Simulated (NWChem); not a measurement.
**CsI (SMILES [I][Cs]): HF/def2-SVP (core potential)**

Aim: a geometry optimisation of CsI. 

The results are computed with NWChem 7.3.0.

1 further run of the same task is left out (set aside as unsound or not needed).

**Experimental background.**

Huber and Herzberg, Constants of Diatomic Molecules quotes, for the gas: bond length 3.31519 Å; harmonic wavenumber 119.178 cm⁻¹.

How close the calculation comes is told below.

## Step 1: The structure to begin with

CsI has 2 atoms, charge 0, and is taken as a singlet. As SMILES, `[I][Cs]`. Geometry: the measured bond length. The run starts from this shape.

Bond lengths: I1–Cs2 3.315 Å.

## Step 2: A structure relaxation at HF/def2-SVP (core potential)

csi.nw reads:

```
start csi
title "CsI"
memory stack 880 mb heap 220 mb global 1100 mb

geometry units au
 I      0.00000000     0.00000000     0.00000000
 Cs     0.00000000     0.00000000     6.26480493
end

basis spherical bse
 * library def2-SVP
end

ecp bse
 I library def2-SVP
 Cs library def2-SVP
end

scf
 thresh 1e-08
 maxiter 80
 print low
end

driver
 tight
 maxiter 40
end

task scf optimize
task scf frequencies
```

Launch:

```console
$ nwchem csi.nw > csi.out
```

Standard output:

```text
[...]
 Group name             C4v
[...]
  functions       =    50
[...]
  wavefunction    = RHF
[...]
         Total SCF energy =   -316.604167228168
[...]
@    0    -316.60416723  0.0D+00  0.01270  0.01270  0.00000  0.00000      3.4
[...]
         Total SCF energy =   -316.604380222300
[...]
@    1    -316.60493372 -7.7D-04  0.00944  0.00944  0.02004  0.03471      7.8
[...]
@    2    -316.60605550 -1.1D-03  0.00067  0.00067  0.06754  0.11698     12.2
[...]
         Total SCF energy =   -316.606062744900
[...]
@    3    -316.60606274 -7.2D-06  0.00001  0.00001  0.00625  0.01082     16.1
[...]
         Total SCF energy =   -316.606062744123
[...]
         Total SCF energy =   -316.606062744123
[...]
                         RHF ENERGY GRADIENTS
    atom               coordinates                        gradient
                 x          y          z           x          y          z
   1 I       0.000000   0.000000  -3.353000    0.000000   0.000000   0.000000
   2 Cs      0.000000   0.000000   3.236985    0.000000   0.000000  -0.000000
[...]
@    4    -316.60606274  7.8D-10  0.00000  0.00000  0.00005  0.00009     17.9
[...]
      Optimization converged
[...]
@    4    -316.60606274  7.8D-10  0.00000  0.00000  0.00005  0.00009     17.9
[...]
         Total SCF energy =   -316.606062744121
      One-electron energy =   -622.061637296855
      Two-electron energy =    271.312857151853
 Nuclear repulsion energy =     34.142717400881
        Time for solution =      0.1s
[...]
 Zero-Point correction to Energy  =    0.158 kcal/mol  (  0.000252 au)
 Thermal correction to Energy     =    2.087 kcal/mol  (  0.003325 au)
 Thermal correction to Enthalpy   =    2.679 kcal/mol  (  0.004269 au)
 Total Entropy                    =   66.021 cal/mol-K
   - Translational                =   42.545 cal/mol-K (mol. weight = 259.8055)
   - Rotational                   =   20.221 cal/mol-K (symmetry #  =        1)
   - Vibrational                  =    3.255 cal/mol-K
 Cv (constant volume heat capacity) =    6.905 cal/mol-K
   - Translational                  =    2.979 cal/mol-K
   - Rotational                     =    1.986 cal/mol-K
   - Vibrational                    =    1.940 cal/mol-K
[...]
 Normal Eigenvalue ||           Projected Infra Red Intensities
  Mode   [cm**-1]  || [atomic units] [(debye/angs)**2] [(KM/mol)] [arbitrary]
 ------ ---------- || -------------- ----------------- ---------- -----------
    1        0.000 ||    0.004908           0.113         4.785       7.974
    2        0.000 ||    0.004908           0.113         4.785       7.974
    3        0.000 ||    0.004686           0.108         4.568       7.614
    4        0.000 ||    0.004686           0.108         4.568       7.614
    5        0.000 ||    0.000000           0.000         0.000       0.000
    6      110.731 ||    0.017740           0.409        17.294      28.823
 ----------------------------------------------------------------------------
[...]
```

Wall time 25 s (1 thread of Intel Xeon 6975P-C (Granite Rapids), shared host); peak memory 0.11 GiB.

Step by step:

| step | energy from the first frame kept (eV) |
| --- | --- |
| 0 | 0.0000 |
| 1 | -0.0209 |
| 2 | -0.0514 |
| 3 | -0.0516 |
| 4 | -0.0516 |

After the run. Bond lengths: I1–Cs2 3.487 Å.

## Step 3: What came out

Level: HF/def2-SVP (core potential).

```
                                                 quantity             value
                                  total energy at the end     -316.60606 Eh
                                              bond length           3.487 Å
                                      harmonic wavenumber          111 cm⁻¹
                                        zero-point energy        0.7 kJ/mol
ideal-gas entropy at 298.15 K (symmetry number 1 as used)  66.0 cal/(mol K)
```

In words: At the final geometry: Bond lengths: I1–Cs2 3.487 Å. The one mode is real, so the shape is a minimum at this level. The optimisation took 5 steps and changed the energy by -0.052 eV. The measured bond length is 3.315 Å (Huber and Herzberg, Constants of Diatomic Molecules); the computed value is 0.172 Å (5 %) too high. The measured harmonic wavenumber is 119 cm⁻¹ (Huber and Herzberg, Constants of Diatomic Molecules); the computed value is 8 cm⁻¹ (7 %) too low.
